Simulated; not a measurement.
# InCu (P6_3/mmc): convergence with k mesh

Aim: find how far k mesh must go before the results for InCu settle, at r2SCAN. This setting moves, with any that are tied to it; all else stays.

Everything below comes from runs of the program. Logs are shortened: lines on timing, memory, paths and dates and some standing lists are left out, and cuts for length are marked.

**1. The structure**

It takes space group P6_3/mmc (No. 194, hexagonal). Conventional cell: a = 4.177 Å, b = 4.177 Å, c = 4.936 Å, α = 90.00°, β = 90.00°, γ = 120.00°. In (site symmetry -6m2) is surrounded by 6 Cu at 2.71 Å. Around Cu (site symmetry -3m) lie 2 Cu at 2.47 Å and 6 In at 2.71 Å.

The cell comes from a database or a generator and needn't be the stable form of this composition.

**2. With k mesh 2 × 2 × 2**

Contents of input.yaml:

```yaml
crystal:
  lattice:
    - [4.1766380098, 0.0, 0.0]
    - [-2.0883190049, 3.6170746189, 0.0]
    - [0.0, 0.0, 4.93565492]
  atoms:
    - { symbol: In, position: [0.6666666667, 0.3333333333, 0.75] }
    - { symbol: In, position: [0.3333333333, 0.6666666667, 0.25] }
    - { symbol: Cu, position: [0.0, 0.0, 0.0] }
    - { symbol: Cu, position: [0.0, 0.0, 0.5] }
hamiltonian:
  xc: r2scan
  pseudopotentials: { kind: paw }
kpoints:
  mp_grid: { grid: [2, 2, 2] }
scf:
  occupations: { method: gaussian, width: 0.1 }
output:
  forces: true
  stress: true
  eigenvalues: true
```

Potentials or basis: built-in PAW.

On the command line:

```bash
$ dft run input.yaml --threads 2 --pin off --max-ram 5632MiB --backend cpu --events-out ev --progress --plain --runs-dir out
```

Standard output:

```text
Warning: RAYON_NUM_THREADS=2 ignored (pool sized by the plan → 2); use --threads N
Engine: dft, x86_64-unknown-linux-gnu
Pseudopotentials: kind: paw
Pseudopotential: In, paw, valence charge 13, recommended cutoff 500 eV (meta_gga), In.paw
Pseudopotential: Cu, paw, valence charge 19, recommended cutoff 500 eV (meta_gga), Cu.paw
Functional definition: r2SCAN
  parameter k0 = 0.174
  parameter k1 = 0.065
  parameter a1 = 4.9479
  exchange = r2scan_x(k0 = k0, k1 = k1, a1 = a1)
  correlation = r2scan_c
Crystal: 4 atoms, lattice volume = 74.564 Å³
Basis set: ecut = 500 eV, 1871 PW (Γ), exchange–correlation on 128×128×144 points (64 copies of the dense FFT grid, shifted against one another)
Bands: 39, of which v1, the nominal top of the filled ones, is band 32 counted from 1 (31 counted from 0)
Symmetry: 24 space group operations
Space group: P63/mmc (ITA 194), of the structure as read, at distance tolerance 4.2e-5 Å
k-points: 4 of 8
Non-local potential: In, projectors of the file, l = 0: 2, l = 1: 2, l = 2: 2, l = 3: 2
Non-local potential: Cu, projectors of the file, l = 0: 3, l = 1: 2, l = 2: 3, l = 3: 1
PAW form: soft (Blöchl's): semilocal exchange-correlation on the pseudo side does not see the compensation charge
PAW frozen core: In, regenerated for the run's functional (the file was generated under x = pbe(κ = 0.804, μ = 0.2195149727645171), c = pbe(β = 0.06672455060314922))
PAW frozen core: Cu, regenerated for the run's functional (the file was generated under x = pbe(κ = 0.804, μ = 0.2195149727645171), c = pbe(β = 0.06672455060314922))
PAW one-centre angular grid: In, 590 points (default); XC on 289 of its mesh's 2783 points in the sphere
PAW one-centre angular grid: Cu, 590 points (default); XC on 160 Gauss nodes
[... 24 lines left out ...]
  E_local      = -12382.060648  (includes V_loc(G=0)·N_el)
  E_nonlocal   = 1522.139858
  E_hartree    = 5424.162310
  E_xc         = -568.816099
  E_vxc        = -462.519239  (∫ρ·V_xc dr)
  E_paw        = -11723.650229  (= ΣΔE_a)
  E_vpaw       = -1605.689368  (= ΣTr[D̂ρ^β])
  E_aug_tail   = 0.000318  (compensation charges beyond the density's cutoff)
  E_vtau       = 33.113699  (kinetic-family band-sum trace: ∫τ·v_τ [+ j·A + Jᵃ·Aᵃ] dr)
  E_ewald      = -7843.664837
  E_core_change = 1.328876  (= ΣΔE_core)
  E_smearing   = -0.000000  (= −TS)
  E_closure    = 0.000000  (closes the sum)
  Σ components = -24486.160319   (vs F -24486.160319, Δ=0.00e0)
--- Forces (eV/Å), atoms counted from 1 ---
  atom   1  In     0.00000000     0.00000000     0.00000000
  atom   2  In     0.00000000    -0.00000000     0.00000000
  atom   3  Cu     0.00000000     0.00000000     0.00000000
  atom   4  Cu    -0.00000000    -0.00000000     0.00000000
  max |Σ_I F_I| component: 2.07e-25 eV/Å
--- Stress (GPa, compression-positive) ---
      -12.266399      -0.000000       0.000000
       -0.000000     -12.266399       0.000000
        0.000000       0.000000      10.204880
  P = ⅓ Tr σ = -4.7760 GPa (-47.760 kbar)
--- Band table (eV) ---
  k-point 0: bands = ["-104.7864", "-104.7787", "-60.6210", "-60.6210", "-60.6132", "-60.6132", "-60.5964", "-60.5099", "-2.8815", "-2.8815", "-2.8274", "-2.8031", "-2.8031", "-2.7806", "-2.7806", "-2.6698", "-2.6341", "-2.6341", "2.2698", "7.8524", "7.9515", "8.1173", "8.1173", "8.4880", "8.4880", "8.9372", "8.9872", "8.9872", "9.5073", "9.5073", "11.5445", "14.6996", "14.6996", "16.1319", "16.1319", "17.4469", "17.6897", "21.0356"]
  k-point 1: bands = ["-104.7826", "-104.7826", "-60.6171", "-60.6171", "-60.6171", "-60.6171", "-60.5532", "-60.5532", "-2.8840", "-2.8840", "-2.8840", "-2.8840", "-2.7393", "-2.7393", "-2.6682", "-2.6682", "-2.6682", "-2.6682", "3.9851", "3.9851", "8.6040", "8.6040", "8.6040", "8.6040", "8.6545", "8.6545", "8.8767", "8.8767", "8.8767", "8.8767", "16.0876", "16.0876", "16.0876", "16.0876", "17.0082", "17.0082", "18.3026", "18.3026"]
  k-point 2: bands = ["-104.7864", "-104.7787", "-60.6211", "-60.6210", "-60.6132", "-60.6132", "-60.5963", "-60.5099", "-2.9193", "-2.9138", "-2.8934", "-2.7721", "-2.7504", "-2.7066", "-2.6898", "-2.6877", "-2.6600", "-2.6010", "5.2200", "5.4876", "7.4854", "8.0779", "8.1200", "8.6987", "8.7794", "8.8847", "9.0294", "9.4595", "9.5041", "9.5125", "11.3136", "11.8356", "12.2357", "13.1003", "14.5353", "16.7384", "19.2852", "19.6214"]
  k-point 3: bands = ["-104.7826", "-104.7826", "-60.6172", "-60.6172", "-60.6171", "-60.6171", "-60.5532", "-60.5532", "-2.8518", "-2.8518", "-2.8054", "-2.8054", "-2.7951", "-2.7951", "-2.6895", "-2.6895", "-2.6625", "-2.6625", "6.3255", "6.3255", "7.4863", "7.4863", "8.6117", "8.6117", "8.6799", "8.6799", "8.9151", "8.9151", "9.1173", "9.1173", "9.5528", "9.5528", "13.8725", "13.8725", "15.6122", "15.6122", "21.2146", "21.2146"]
```

Wall time 1.2 s (2 threads of Intel Xeon 6975P-C (Granite Rapids), shared host); peak memory 0.54 GiB.

What came out:

```yaml
Free_energy: -24486.1603 eV
Pressure: -4.8 GPa
Band_gap_on_the_k_mesh: 0.86 eV
```

**3. With k mesh 3 × 3 × 2**

Edit input.yaml of step 2 so:

```diff
@@ -14,3 +14,3 @@
 kpoints:
-  mp_grid: { grid: [2, 2, 2] }
+  mp_grid: { grid: [3, 3, 2] }
 scf:
```

Potentials or basis: built-in PAW.

On the command line:

```bash
$ dft run input.yaml --threads 2 --pin off --max-ram 5632MiB --backend cpu --events-out ev --progress --plain --runs-dir out
```

Run time: 1.4 s. Hardware: 2 threads of Intel Xeon 6975P-C (Granite Rapids), shared host; peak memory 0.54 GiB.

What came out:

- Free energy: -24486.2307 eV
- Pressure: 0.3 GPa
- Band gap on the k mesh: none (metal or under the smearing width)

**4. With k mesh 4 × 4 × 3**

Edit input.yaml of step 3 so:

```diff
@@ -14,3 +14,3 @@
 kpoints:
-  mp_grid: { grid: [3, 3, 2] }
+  mp_grid: { grid: [4, 4, 3] }
 scf:
```

On the command line:

```bash
$ dft run input.yaml --threads 2 --pin off --max-ram 5632MiB --backend cpu --events-out ev --progress --plain --runs-dir out
```

It took 1.6 s on 2 threads of Intel Xeon 6975P-C (Granite Rapids), shared host; peak memory 0.56 GiB.

Results:

- Free energy: -24485.9886 eV
- Pressure: -0.3 GPa
- Band gap on the k mesh: none (metal or under the smearing width)

**5. With k mesh 5 × 5 × 4**

Edit input.yaml of step 4 so:

```diff
@@ -14,3 +14,3 @@
 kpoints:
-  mp_grid: { grid: [4, 4, 3] }
+  mp_grid: { grid: [5, 5, 4] }
 scf:
```

On the command line:

```bash
$ dft run input.yaml --threads 2 --pin off --max-ram 5632MiB --backend cpu --events-out ev --progress --plain --runs-dir out
```

Run time: 2.1 s. Hardware: 2 threads of Intel Xeon 6975P-C (Granite Rapids), shared host; peak memory 0.57 GiB.

What came out:

```
Free energy            : -24486.1243 eV
Pressure               : 0.2 GPa
Band gap on the k mesh : none (metal or under the smearing width)
```

**6. With k mesh 7 × 7 × 5**

Edit input.yaml of step 5 so:

```diff
@@ -14,3 +14,3 @@
 kpoints:
-  mp_grid: { grid: [5, 5, 4] }
+  mp_grid: { grid: [7, 7, 5] }
 scf:
```

Potentials or basis: built-in PAW.

On the command line:

```bash
$ dft run input.yaml --threads 2 --pin off --max-ram 5632MiB --backend cpu --events-out ev --progress --plain --runs-dir out
```

Wall time 2.8 s (2 threads of Intel Xeon 6975P-C (Granite Rapids), shared host); peak memory 0.6 GiB.

Results (log left out):

- Free energy: -24486.0870 eV
- Pressure: -0.4 GPa
- Band gap on the k mesh: none (metal or under the smearing width)

**7. With k mesh 8 × 8 × 6**

Edit input.yaml of step 6 so:

```diff
@@ -14,3 +14,3 @@
 kpoints:
-  mp_grid: { grid: [7, 7, 5] }
+  mp_grid: { grid: [8, 8, 6] }
 scf:
```

On the command line:

```bash
$ dft run input.yaml --threads 2 --pin off --max-ram 5632MiB --backend cpu --events-out ev --progress --plain --runs-dir out
```

Wall time 3.5 s (2 threads of Intel Xeon 6975P-C (Granite Rapids), shared host); peak memory 0.64 GiB.

The run converged. Its results:

```
Free energy            : -24486.0898 eV
Pressure               : -0.2 GPa
Band gap on the k mesh : none (metal or under the smearing width)
```

**8. With k mesh 10 × 10 × 8**

Edit input.yaml of step 7 so:

```diff
@@ -14,3 +14,3 @@
 kpoints:
-  mp_grid: { grid: [8, 8, 6] }
+  mp_grid: { grid: [10, 10, 8] }
 scf:
```

On the command line:

```bash
$ dft run input.yaml --threads 2 --pin off --max-ram 5632MiB --backend cpu --events-out ev --progress --plain --runs-dir out
```

Run time: 6.8 s. Hardware: 2 threads of Intel Xeon 6975P-C (Granite Rapids), shared host; peak memory 0.69 GiB.

The run converged. Its results:

```
Free energy            : -24486.0661 eV
Pressure               : -0.2 GPa
Band gap on the k mesh : none (metal or under the smearing width)
```

**9. With k mesh 12 × 12 × 9**

Edit input.yaml of step 8 so:

```diff
@@ -14,3 +14,3 @@
 kpoints:
-  mp_grid: { grid: [10, 10, 8] }
+  mp_grid: { grid: [12, 12, 9] }
 scf:
```

Potentials or basis: built-in PAW.

On the command line:

```bash
$ dft run input.yaml --threads 2 --pin off --max-ram 5632MiB --backend cpu --events-out ev --progress --plain --runs-dir out
```

It took 8.1 s on 2 threads of Intel Xeon 6975P-C (Granite Rapids), shared host; peak memory 0.75 GiB.

The run converged. Its results:

* Free energy: -24486.0757 eV
* Pressure: -0.1 GPa
* Band gap on the k mesh: none (metal or under the smearing width)

**10. Result**

```csv
k mesh,"energy less the tightest run, at zero smearing (meV/atom)",pressure (GPa),gap on the mesh (eV),SCF cycles,CPU time (s),peak memory (GiB)
2 × 2 × 2,-22.05,-4.78,0.865,8,2.1,0.54
3 × 3 × 2,-35.09,0.28,0.000,8,2.5,0.54
4 × 4 × 3,22.34,-0.27,0.000,8,2.8,0.56
5 × 5 × 4,-12.24,0.17,0.000,9,3.9,0.57
7 × 7 × 5,-2.29,-0.37,0.000,9,5.3,0.6
8 × 8 × 6,-3.80,-0.21,0.000,7,6.8,0.64
10 × 10 × 8,2.78,-0.15,0.000,8,13,0.69
12 × 12 × 9,0.00,-0.12,0.000,8,16,0.75
```

Against the tightest run, the pressure stays within 0.1 GPa from 8 × 8 × 6 on; the gap on the mesh stays within 0.01 eV from 3 × 3 × 2 on. Not settled before the last step: the energy (to 1 meV/atom). Meshes of other sizes hit other points, so gaps and Fermi surfaces needn't settle smoothly. The tightest run that finished is the yardstick and may itself not be fully converged.

Caveats: the PAW data sets come from PBE, with cores solved anew for the run's functional, which leaves a small shift of forces and pressure.
